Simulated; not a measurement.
# AsF₂ (doublet): PBE, BLYP, r2SCAN, B97M-V, PBE0, B3LYP, wB97M-V, B2PLYP over vertical spin and charge gaps, def2-QZVPP

How well do these functionals follow the top wave-function level for AsF₂ (doublet) over vertical spin and charge gaps?

The runs use an electronic-structure code, Gaussian basis; def2-QZVPP, all electrons in the functionals, frozen cores in the correlation of double hybrids and RPA.

The runs, in order: PBE, BLYP, r2SCAN, B97M-V, PBE0, B3LYP, wB97M-V, B2PLYP, at charge 0, doublet; charge 0, quartet; charge 1, singlet; charge 1, triplet.

8 further runs of the same task are left out: 8 set aside as unsound or not needed.

## Step 1: The geometry

The geometry is a PBE0/def2-TZVP stationary point (not a proven minimum). No spin-orbit coupling is included. The filled d shell of As may be among the frozen orbitals whatever the setting's name suggests; the logs give the count.

3 atoms, charge 0, spin multiplicity 2.

Atoms are counted from 1 here; the program's logs count them from 0.

Bond lengths: As1–F2 1.730 Å, As1–F3 1.730 Å. Angles: F2–As1–F3 96.5°.

No dispersion term is added; B97M-V, wB97M-V hold VV10 nonlocal correlation. B3LYP takes the VWN-RPA correlation.

The geometry shown and the zero of energy belong to the point charge 0, doublet. The yardstick, RCCSD(T), and other wave-function levels (R restricted, U unrestricted, valence and pair active spaces) come from earlier runs.

## Step 2: PBE, charge 0, doublet

in.yaml

```yaml
crystal:
  periodic: [false, false, false]
  atoms:
    - {symbol: As, position_ang: [0.000000, -0.387542, 0.000000]}
    - {symbol: F, position_ang: [0.000000, 0.764150, -1.290593]}
    - {symbol: F, position_ang: [0.000000, 0.764150, 1.290593]}
basis:
  gaussian: {orbitals: "def2-QZVPP.json"}
magnetization: {spin_polarized: true, initial_magnetization: 1}
hamiltonian: {xc: {name: PBE}}
output: {orbitals: {seedname: orbitals}}
```

Launch:

```
> dft run in.yaml --threads 1 --pin off --events-out ev --progress --plain --max-ram 2393MiB
```

Standard output, shortened:

```text
Functional definition: PBE
  name "PBE"
  cite "Perdew, Burke & Ernzerhof, Phys. Rev. Lett. 77, 3865 (1996) doi:10.1103/PhysRevLett.77.3865"
  parent pbe
[...]
861 factors; their error is unknown
[...]
mean field -66265.81525396 eV, -2435.2237940001 hartree, gradient 1.6e-5 eV, S^2 0.752708; 0 other end points of the search recorded, 0 dependent functions left out
reference -66265.81528528 eV, -2435.2237951514 hartree; 26, 25 occupied and 177, 178 virtual orbitals, 861 factors
Total energy: -66265.81528528 eV, -2435.2237951514 hartree
```

It took 5.5 s on 1 thread of Arm Neoverse V1, shared host.

From the report: ⟨S²⟩ of the determinant 0.753 (pure doublet: 0.75).

## Step 3: PBE, charge 0, quartet

Edit in.yaml of step 2 so:

```diff
@@ -8,3 +8,3 @@
   gaussian: {orbitals: "def2-QZVPP.json"}
-magnetization: {spin_polarized: true, initial_magnetization: 1}
+magnetization: {spin_polarized: true, initial_magnetization: 3}
 hamiltonian: {xc: {name: PBE}}
```

Launched as before.

Standard output, shortened:

```text
Functional definition: PBE
  name "PBE"
  cite "Perdew, Burke & Ernzerhof, Phys. Rev. Lett. 77, 3865 (1996) doi:10.1103/PhysRevLett.77.3865"
  parent pbe
[...]
861 factors; their error is unknown
[...]
mean field -66259.52978080 eV, -2434.9928071221 hartree, gradient 4.5e-5 eV, S^2 3.753119; 12 other end points of the search recorded, 0 dependent functions left out
reference -66259.52981844 eV, -2434.9928085054 hartree; 27, 24 occupied and 176, 179 virtual orbitals, 861 factors
Total energy: -66259.52981844 eV, -2434.9928085054 hartree
```

It took 31 s on 1 thread of Arm Neoverse V1, shared host; peak memory 0.44 GiB.

From the report: ⟨S²⟩ of the determinant 3.753 (pure quartet: 3.75).

From charge 0, doublet: +606.5 kJ/mol.

## Step 4: PBE, charge 1, singlet

Edit in.yaml of step 3 so:

```diff
@@ -8,3 +8,3 @@
   gaussian: {orbitals: "def2-QZVPP.json"}
-magnetization: {spin_polarized: true, initial_magnetization: 3}
+total_charge: 1
 hamiltonian: {xc: {name: PBE}}
```

Same command.

Standard output, shortened:

```text
Functional definition: PBE
  name "PBE"
  cite "Perdew, Burke & Ernzerhof, Phys. Rev. Lett. 77, 3865 (1996) doi:10.1103/PhysRevLett.77.3865"
  parent pbe
[...]
861 factors; their error is unknown
[...]
mean field -66256.80052228 eV, -2434.8925087213 hartree, gradient 9.7e-6 eV, S^2 0.000000; 0 other end points of the search recorded, 0 dependent functions left out
reference -66256.80054980 eV, -2434.8925097328 hartree; 25, 25 occupied and 178, 178 virtual orbitals, 861 factors
Total energy: -66256.80054980 eV, -2434.8925097328 hartree
```

Wall time 3.1 s (1 thread of Arm Neoverse V1, shared host).

From charge 0, doublet: +869.8 kJ/mol.

## Step 5: PBE, charge 1, triplet

Edit in.yaml of step 4 so:

```diff
@@ -9,2 +9,3 @@
 total_charge: 1
+magnetization: {spin_polarized: true, initial_magnetization: 2}
 hamiltonian: {xc: {name: PBE}}
```

The command is unchanged.

Standard output, shortened:

```text
Functional definition: PBE
  name "PBE"
  cite "Perdew, Burke & Ernzerhof, Phys. Rev. Lett. 77, 3865 (1996) doi:10.1103/PhysRevLett.77.3865"
  parent pbe
[...]
861 factors; their error is unknown
[...]
mean field -66252.89846237 eV, -2434.7491106646 hartree, gradient 3.9e-5 eV, S^2 2.003212; 11 other end points of the search recorded, 0 dependent functions left out
reference -66252.89849589 eV, -2434.7491118965 hartree; 26, 24 occupied and 177, 179 virtual orbitals, 861 factors
Total energy: -66252.89849589 eV, -2434.7491118965 hartree
```

Wall time 29 s (1 thread of Arm Neoverse V1, shared host); peak memory 0.44 GiB.

From the report: ⟨S²⟩ of the determinant 2.003 (pure triplet: 2.00).

From charge 0, doublet: +1246.3 kJ/mol.

## Step 6: BLYP, charge 0, doublet

Edit in.yaml of step 5 so:

```diff
@@ -8,5 +8,3 @@
   gaussian: {orbitals: "def2-QZVPP.json"}
-total_charge: 1
-magnetization: {spin_polarized: true, initial_magnetization: 2}
-hamiltonian: {xc: {name: PBE}}
-output: {orbitals: {seedname: orbitals}}
+magnetization: {spin_polarized: true, initial_magnetization: 1}
+hamiltonian: {xc: {name: BLYP}}
```

Launched as before.

Standard output, shortened:

```text
Functional definition: BLYP
  name "BLYP"
  cite "Becke, Phys. Rev. A 38, 3098 (1988) doi:10.1103/PhysRevA.38.3098"
  cite "Lee, Yang & Parr, Phys. Rev. B 37, 785 (1988) doi:10.1103/PhysRevB.37.785"
[...]
861 factors; their error is unknown
[...]
mean field -66281.22670966 eV, -2435.7901545510 hartree, gradient 1.6e-5 eV, S^2 0.751965; 0 other end points of the search recorded, 0 dependent functions left out
reference -66281.22695371 eV, -2435.7901635198 hartree; 26, 25 occupied and 177, 178 virtual orbitals, 861 factors
Total energy: -66281.22695371 eV, -2435.7901635198 hartree
```

Wall time 4.8 s (1 thread of Arm Neoverse V1, shared host).

From the report: ⟨S²⟩ of the determinant 0.752 (pure doublet: 0.75).

## Step 7: BLYP, charge 0, quartet

Edit in.yaml of step 6 so:

```diff
@@ -8,3 +8,3 @@
   gaussian: {orbitals: "def2-QZVPP.json"}
-magnetization: {spin_polarized: true, initial_magnetization: 1}
+magnetization: {spin_polarized: true, initial_magnetization: 3}
 hamiltonian: {xc: {name: BLYP}}
```

Same command.

Standard output, shortened:

```text
Functional definition: BLYP
  name "BLYP"
  cite "Becke, Phys. Rev. A 38, 3098 (1988) doi:10.1103/PhysRevA.38.3098"
  cite "Lee, Yang & Parr, Phys. Rev. B 37, 785 (1988) doi:10.1103/PhysRevB.37.785"
[...]
861 factors; their error is unknown
[...]
mean field -66274.71634641 eV, -2435.5509031143 hartree, gradient 4.4e-5 eV, S^2 3.752685; 12 other end points of the search recorded, 0 dependent functions left out
reference -66274.71661488 eV, -2435.5509129804 hartree; 27, 24 occupied and 176, 179 virtual orbitals, 861 factors
Total energy: -66274.71661488 eV, -2435.5509129804 hartree
```

It took 34 s on 1 thread of Arm Neoverse V1, shared host; peak memory 0.43 GiB.

From the report: ⟨S²⟩ of the determinant 3.753 (pure quartet: 3.75).

From charge 0, doublet: +628.2 kJ/mol.

## Step 8: BLYP, charge 1, singlet

Edit in.yaml of step 7 so:

```diff
@@ -8,3 +8,3 @@
   gaussian: {orbitals: "def2-QZVPP.json"}
-magnetization: {spin_polarized: true, initial_magnetization: 3}
+total_charge: 1
 hamiltonian: {xc: {name: BLYP}}
```

Same command.

Standard output, shortened:

```text
Functional definition: BLYP
  name "BLYP"
  cite "Becke, Phys. Rev. A 38, 3098 (1988) doi:10.1103/PhysRevA.38.3098"
  cite "Lee, Yang & Parr, Phys. Rev. B 37, 785 (1988) doi:10.1103/PhysRevB.37.785"
[...]
861 factors; their error is unknown
[...]
mean field -66272.33704642 eV, -2435.4634654523 hartree, gradient 1.0e-5 eV, S^2 0.000000; 0 other end points of the search recorded, 0 dependent functions left out
reference -66272.33728664 eV, -2435.4634742803 hartree; 25, 25 occupied and 178, 178 virtual orbitals, 861 factors
Total energy: -66272.33728664 eV, -2435.4634742803 hartree
```

Run time: 3.5 s. Hardware: 1 thread of Arm Neoverse V1, shared host.

From charge 0, doublet: +857.7 kJ/mol.

## Step 9: BLYP, charge 1, triplet

Edit in.yaml of step 8 so:

```diff
@@ -9,2 +9,3 @@
 total_charge: 1
+magnetization: {spin_polarized: true, initial_magnetization: 2}
 hamiltonian: {xc: {name: BLYP}}
```

Same command.

Standard output, shortened:

```text
Functional definition: BLYP
  name "BLYP"
  cite "Becke, Phys. Rev. A 38, 3098 (1988) doi:10.1103/PhysRevA.38.3098"
  cite "Lee, Yang & Parr, Phys. Rev. B 37, 785 (1988) doi:10.1103/PhysRevB.37.785"
[...]
861 factors; their error is unknown
[...]
mean field -66268.33131704 eV, -2435.3162576131 hartree, gradient 4.5e-5 eV, S^2 2.003196; 10 other end points of the search recorded, 0 dependent functions left out
reference -66268.33156917 eV, -2435.3162668785 hartree; 26, 24 occupied and 177, 179 virtual orbitals, 861 factors
Total energy: -66268.33156917 eV, -2435.3162668785 hartree
```

Wall time 29 s (1 thread of Arm Neoverse V1, shared host); peak memory 0.44 GiB.

From the report: ⟨S²⟩ of the determinant 2.003 (pure triplet: 2.00).

From charge 0, doublet: +1244.2 kJ/mol.

## Step 10: r2SCAN, charge 0, doublet

Edit in.yaml of step 9 so:

```diff
@@ -8,4 +8,3 @@
   gaussian: {orbitals: "def2-QZVPP.json"}
-total_charge: 1
-magnetization: {spin_polarized: true, initial_magnetization: 2}
-hamiltonian: {xc: {name: BLYP}}
+magnetization: {spin_polarized: true, initial_magnetization: 1}
+hamiltonian: {xc: {name: r2SCAN}}
```

The command is unchanged.

Standard output, shortened:

```text
Functional definition: r2SCAN
  name "r2SCAN"
  cite "Furness, Kaplan, Ning, Perdew & Sun, J. Phys. Chem. Lett. 11, 8208 (2020) doi:10.1021/acs.jpclett.0c02405"
  cite "Furness, Kaplan, Ning, Perdew & Sun, J. Phys. Chem. Lett. 11, 9248 (2020) doi:10.1021/acs.jpclett.0c03077"
  parent r2scan
[...]
861 factors; their error is unknown
[...]
mean field -66277.33574244 eV, -2435.6471641428 hartree, gradient 6.6e-6 eV, S^2 0.756426; 0 other end points of the search recorded, 0 dependent functions left out
reference -66277.33575382 eV, -2435.6471645611 hartree; 26, 25 occupied and 177, 178 virtual orbitals, 861 factors
Total energy: -66277.33575382 eV, -2435.6471645611 hartree
```

Run time: 11 s. Hardware: 1 thread of Arm Neoverse V1, shared host; peak memory 0.27 GiB.

From the report: ⟨S²⟩ of the determinant 0.756 (pure doublet: 0.75).

## Step 11: r2SCAN, charge 0, quartet

Edit in.yaml of step 10 so:

```diff
@@ -8,3 +8,3 @@
   gaussian: {orbitals: "def2-QZVPP.json"}
-magnetization: {spin_polarized: true, initial_magnetization: 1}
+magnetization: {spin_polarized: true, initial_magnetization: 3}
 hamiltonian: {xc: {name: r2SCAN}}
```

The command is unchanged.

Standard output, shortened:

```text
Functional definition: r2SCAN
  name "r2SCAN"
  cite "Furness, Kaplan, Ning, Perdew & Sun, J. Phys. Chem. Lett. 11, 8208 (2020) doi:10.1021/acs.jpclett.0c02405"
  cite "Furness, Kaplan, Ning, Perdew & Sun, J. Phys. Chem. Lett. 11, 9248 (2020) doi:10.1021/acs.jpclett.0c03077"
  parent r2scan
[...]
861 factors; their error is unknown
[...]
mean field -66271.11034174 eV, -2435.4183848869 hartree, gradient 4.7e-5 eV, S^2 3.756709; 5 other end points of the search recorded, 0 dependent functions left out
reference -66271.11035511 eV, -2435.4183853784 hartree; 27, 24 occupied and 176, 179 virtual orbitals, 861 factors
Total energy: -66271.11035511 eV, -2435.4183853784 hartree
```

It took 28 s on 1 thread of Arm Neoverse V1, shared host; peak memory 0.43 GiB.

From the report: ⟨S²⟩ of the determinant 3.757 (pure quartet: 3.75).

From charge 0, doublet: +600.7 kJ/mol.

## Step 12: r2SCAN, charge 1, singlet

Edit in.yaml of step 11 so:

```diff
@@ -8,3 +8,3 @@
   gaussian: {orbitals: "def2-QZVPP.json"}
-magnetization: {spin_polarized: true, initial_magnetization: 3}
+total_charge: 1
 hamiltonian: {xc: {name: r2SCAN}}
```

Same command.

Standard output, shortened:

```text
Functional definition: r2SCAN
  name "r2SCAN"
  cite "Furness, Kaplan, Ning, Perdew & Sun, J. Phys. Chem. Lett. 11, 8208 (2020) doi:10.1021/acs.jpclett.0c02405"
  cite "Furness, Kaplan, Ning, Perdew & Sun, J. Phys. Chem. Lett. 11, 9248 (2020) doi:10.1021/acs.jpclett.0c03077"
  parent r2scan
[...]
861 factors; their error is unknown
[...]
mean field -66268.04103169 eV, -2435.3055898230 hartree, gradient 8.4e-5 eV, S^2 0.000000; 0 other end points of the search recorded, 0 dependent functions left out
reference -66268.04103918 eV, -2435.3055900984 hartree; 25, 25 occupied and 178, 178 virtual orbitals, 861 factors
Total energy: -66268.04103918 eV, -2435.3055900984 hartree
```

Wall time 5.5 s (1 thread of Arm Neoverse V1, shared host).

From charge 0, doublet: +896.8 kJ/mol.

## Step 13: r2SCAN, charge 1, triplet

Edit in.yaml of step 12 so:

```diff
@@ -9,2 +9,3 @@
 total_charge: 1
+magnetization: {spin_polarized: true, initial_magnetization: 2}
 hamiltonian: {xc: {name: r2SCAN}}
```

Same command.

Standard output, shortened:

```text
Functional definition: r2SCAN
  name "r2SCAN"
  cite "Furness, Kaplan, Ning, Perdew & Sun, J. Phys. Chem. Lett. 11, 8208 (2020) doi:10.1021/acs.jpclett.0c02405"
  cite "Furness, Kaplan, Ning, Perdew & Sun, J. Phys. Chem. Lett. 11, 9248 (2020) doi:10.1021/acs.jpclett.0c03077"
  parent r2scan
[...]
861 factors; their error is unknown
[...]
mean field -66264.31508359 eV, -2435.1686637560 hartree, gradient 7.0e-5 eV, S^2 2.008821; 6 other end points of the search recorded, 0 dependent functions left out
reference -66264.31509464 eV, -2435.1686641619 hartree; 26, 24 occupied and 177, 179 virtual orbitals, 861 factors
Total energy: -66264.31509464 eV, -2435.1686641619 hartree
```

It took 47 s on 1 thread of Arm Neoverse V1, shared host; peak memory 0.47 GiB.

From the report: ⟨S²⟩ of the determinant 2.009 (pure triplet: 2.00).

From charge 0, doublet: +1256.3 kJ/mol.

## Step 14: B97M-V, charge 0, doublet

Edit in.yaml of step 13 so:

```diff
@@ -8,4 +8,3 @@
   gaussian: {orbitals: "def2-QZVPP.json"}
-total_charge: 1
-magnetization: {spin_polarized: true, initial_magnetization: 2}
-hamiltonian: {xc: {name: r2SCAN}}
+magnetization: {spin_polarized: true, initial_magnetization: 1}
+hamiltonian: {xc: {name: B97M-V}}
```

The command is unchanged.

Standard output, shortened:

```text
Functional definition: B97M-V
  name "B97M-V"
  cite "Mardirossian & Head-Gordon, J. Chem. Phys. 142, 074111 (2015) doi:10.1063/1.4907719"
  cite "Becke, J. Chem. Phys. 107, 8554 (1997) doi:10.1063/1.475007"
  cite "Vydrov & Van Voorhis, J. Chem. Phys. 133, 244103 (2010) doi:10.1063/1.3521275"
  # Of w^i u^j: cxij and so on, Table III.
[...]
  gx(w, u) = cx00 + cx01*u + cx02*u^2 + (cx10 + cx11*u)*w
[...]
  gos(w, u) = cos00 + cos01*u + cos03*u^3 + cos10*w + cos32*w^3*u^2
[...]
      + integral(e_c_pw_mod_opposite_spin*gos(b97_w_opposite, b97_u_opposite)) + vv10(b, c)
861 factors; their error is unknown
[...]
mean field -66266.45937360 eV, -2435.2474649605 hartree, gradient 1.4e-5 eV, S^2 0.754875; 0 other end points of the search recorded, 0 dependent functions left out
reference -66266.45941932 eV, -2435.2474666405 hartree; 26, 25 occupied and 177, 178 virtual orbitals, 861 factors
Total energy: -66266.45941932 eV, -2435.2474666405 hartree
```

It took 17 s on 1 thread of Arm Neoverse V1, shared host; peak memory 0.33 GiB.

From the report: ⟨S²⟩ of the determinant 0.755 (pure doublet: 0.75).

## Step 15: B97M-V, charge 0, quartet

Edit in.yaml of step 14 so:

```diff
@@ -8,3 +8,3 @@
   gaussian: {orbitals: "def2-QZVPP.json"}
-magnetization: {spin_polarized: true, initial_magnetization: 1}
+magnetization: {spin_polarized: true, initial_magnetization: 3}
 hamiltonian: {xc: {name: B97M-V}}
```

The command is unchanged.

Standard output, shortened:

```text
Functional definition: B97M-V
  name "B97M-V"
  cite "Mardirossian & Head-Gordon, J. Chem. Phys. 142, 074111 (2015) doi:10.1063/1.4907719"
  cite "Becke, J. Chem. Phys. 107, 8554 (1997) doi:10.1063/1.475007"
  cite "Vydrov & Van Voorhis, J. Chem. Phys. 133, 244103 (2010) doi:10.1063/1.3521275"
  # Of w^i u^j: cxij and so on, Table III.
[...]
  gx(w, u) = cx00 + cx01*u + cx02*u^2 + (cx10 + cx11*u)*w
[...]
  gos(w, u) = cos00 + cos01*u + cos03*u^3 + cos10*w + cos32*w^3*u^2
[...]
      + integral(e_c_pw_mod_opposite_spin*gos(b97_w_opposite, b97_u_opposite)) + vv10(b, c)
861 factors; their error is unknown
[...]
mean field -66260.04984244 eV, -2435.0119190350 hartree, gradient 8.2e-5 eV, S^2 3.754989; 5 other end points of the search recorded, 0 dependent functions left out
reference -66260.04989502 eV, -2435.0119209670 hartree; 27, 24 occupied and 176, 179 virtual orbitals, 861 factors
Total energy: -66260.04989502 eV, -2435.0119209670 hartree
```

Run time: 41 s. Hardware: 1 thread of Arm Neoverse V1, shared host; peak memory 0.49 GiB.

From the report: ⟨S²⟩ of the determinant 3.755 (pure quartet: 3.75).

From charge 0, doublet: +618.4 kJ/mol.

## Step 16: B97M-V, charge 1, singlet

Edit in.yaml of step 15 so:

```diff
@@ -8,3 +8,3 @@
   gaussian: {orbitals: "def2-QZVPP.json"}
-magnetization: {spin_polarized: true, initial_magnetization: 3}
+total_charge: 1
 hamiltonian: {xc: {name: B97M-V}}
```

Launched as before.

Standard output, shortened:

```text
Functional definition: B97M-V
  name "B97M-V"
  cite "Mardirossian & Head-Gordon, J. Chem. Phys. 142, 074111 (2015) doi:10.1063/1.4907719"
  cite "Becke, J. Chem. Phys. 107, 8554 (1997) doi:10.1063/1.475007"
  cite "Vydrov & Van Voorhis, J. Chem. Phys. 133, 244103 (2010) doi:10.1063/1.3521275"
  # Of w^i u^j: cxij and so on, Table III.
[...]
  gx(w, u) = cx00 + cx01*u + cx02*u^2 + (cx10 + cx11*u)*w
[...]
  gos(w, u) = cos00 + cos01*u + cos03*u^3 + cos10*w + cos32*w^3*u^2
[...]
      + integral(e_c_pw_mod_opposite_spin*gos(b97_w_opposite, b97_u_opposite)) + vv10(b, c)
861 factors; their error is unknown
[...]
mean field -66257.27579196 eV, -2434.9099745600 hartree, gradient 8.2e-5 eV, S^2 0.000000; 0 other end points of the search recorded, 0 dependent functions left out
reference -66257.27583032 eV, -2434.9099759696 hartree; 25, 25 occupied and 178, 178 virtual orbitals, 861 factors
Total energy: -66257.27583032 eV, -2434.9099759696 hartree
```

Wall time 10 s (1 thread of Arm Neoverse V1, shared host).

From charge 0, doublet: +886.1 kJ/mol.

## Step 17: B97M-V, charge 1, triplet

Edit in.yaml of step 16 so:

```diff
@@ -9,2 +9,3 @@
 total_charge: 1
+magnetization: {spin_polarized: true, initial_magnetization: 2}
 hamiltonian: {xc: {name: B97M-V}}
```

Same command.

Standard output, shortened:

```text
Functional definition: B97M-V
  name "B97M-V"
  cite "Mardirossian & Head-Gordon, J. Chem. Phys. 142, 074111 (2015) doi:10.1063/1.4907719"
  cite "Becke, J. Chem. Phys. 107, 8554 (1997) doi:10.1063/1.475007"
  cite "Vydrov & Van Voorhis, J. Chem. Phys. 133, 244103 (2010) doi:10.1063/1.3521275"
  # Of w^i u^j: cxij and so on, Table III.
[...]
  gx(w, u) = cx00 + cx01*u + cx02*u^2 + (cx10 + cx11*u)*w
[...]
  gos(w, u) = cos00 + cos01*u + cos03*u^3 + cos10*w + cos32*w^3*u^2
[...]
      + integral(e_c_pw_mod_opposite_spin*gos(b97_w_opposite, b97_u_opposite)) + vv10(b, c)
861 factors; their error is unknown
[...]
mean field -66253.43355478 eV, -2434.7687749481 hartree, gradient 5.5e-5 eV, S^2 2.006091; 7 other end points of the search recorded, 0 dependent functions left out
reference -66253.43360156 eV, -2434.7687766671 hartree; 26, 24 occupied and 177, 179 virtual orbitals, 861 factors
Total energy: -66253.43360156 eV, -2434.7687766671 hartree
```

It took 73 s on 1 thread of Arm Neoverse V1, shared host; peak memory 0.53 GiB.

From the report: ⟨S²⟩ of the determinant 2.006 (pure triplet: 2.00).

From charge 0, doublet: +1256.8 kJ/mol.

## Step 18: PBE0, charge 0, doublet

Edit in.yaml of step 17 so:

```diff
@@ -8,4 +8,4 @@
   gaussian: {orbitals: "def2-QZVPP.json"}
-total_charge: 1
-magnetization: {spin_polarized: true, initial_magnetization: 2}
-hamiltonian: {xc: {name: B97M-V}}
+magnetization: {spin_polarized: true, initial_magnetization: 1}
+hamiltonian: {xc: {name: PBE0}}
+output: {orbitals: {seedname: orbitals}}
```

Same command.

Standard output, shortened:

```text
Functional definition: PBE0
  name "PBE0"
  cite "Adamo & Barone, J. Chem. Phys. 110, 6158 (1999) doi:10.1063/1.478522"
  cite "Perdew, Burke & Ernzerhof, Phys. Rev. Lett. 77, 3865 (1996) doi:10.1103/PhysRevLett.77.3865"
  parent pbe
[...]
930 factors; their error is unknown
[...]
mean field -66267.19428689 eV, -2435.2744725256 hartree, gradient 1.9e-5 eV, S^2 0.754903; 0 other end points of the search recorded, 0 dependent functions left out
reference -66267.19431041 eV, -2435.2744733900 hartree; 26, 25 occupied and 177, 178 virtual orbitals, 930 factors
Total energy: -66267.19431041 eV, -2435.2744733900 hartree
```

Wall time 9 s (1 thread of Arm Neoverse V1, shared host); peak memory 0.46 GiB.

From the report: ⟨S²⟩ of the determinant 0.755 (pure doublet: 0.75).

## Step 19: PBE0, charge 0, quartet

Edit in.yaml of step 18 so:

```diff
@@ -8,3 +8,3 @@
   gaussian: {orbitals: "def2-QZVPP.json"}
-magnetization: {spin_polarized: true, initial_magnetization: 1}
+magnetization: {spin_polarized: true, initial_magnetization: 3}
 hamiltonian: {xc: {name: PBE0}}
```

Same command.

Standard output, shortened:

```text
Functional definition: PBE0
  name "PBE0"
  cite "Adamo & Barone, J. Chem. Phys. 110, 6158 (1999) doi:10.1063/1.478522"
  cite "Perdew, Burke & Ernzerhof, Phys. Rev. Lett. 77, 3865 (1996) doi:10.1103/PhysRevLett.77.3865"
  parent pbe
[...]
930 factors; their error is unknown
[...]
mean field -66260.86234869 eV, -2435.0417780888 hartree, gradient 4.0e-5 eV, S^2 3.756204; 1 other end points of the search recorded, 0 dependent functions left out
reference -66260.86237665 eV, -2435.0417791164 hartree; 27, 24 occupied and 176, 179 virtual orbitals, 930 factors
Total energy: -66260.86237665 eV, -2435.0417791164 hartree
```

Run time: 12 s. Hardware: 1 thread of Arm Neoverse V1, shared host; peak memory 0.46 GiB.

From the report: ⟨S²⟩ of the determinant 3.756 (pure quartet: 3.75).

From charge 0, doublet: +610.9 kJ/mol.

(Continued in part 2 of 2.)
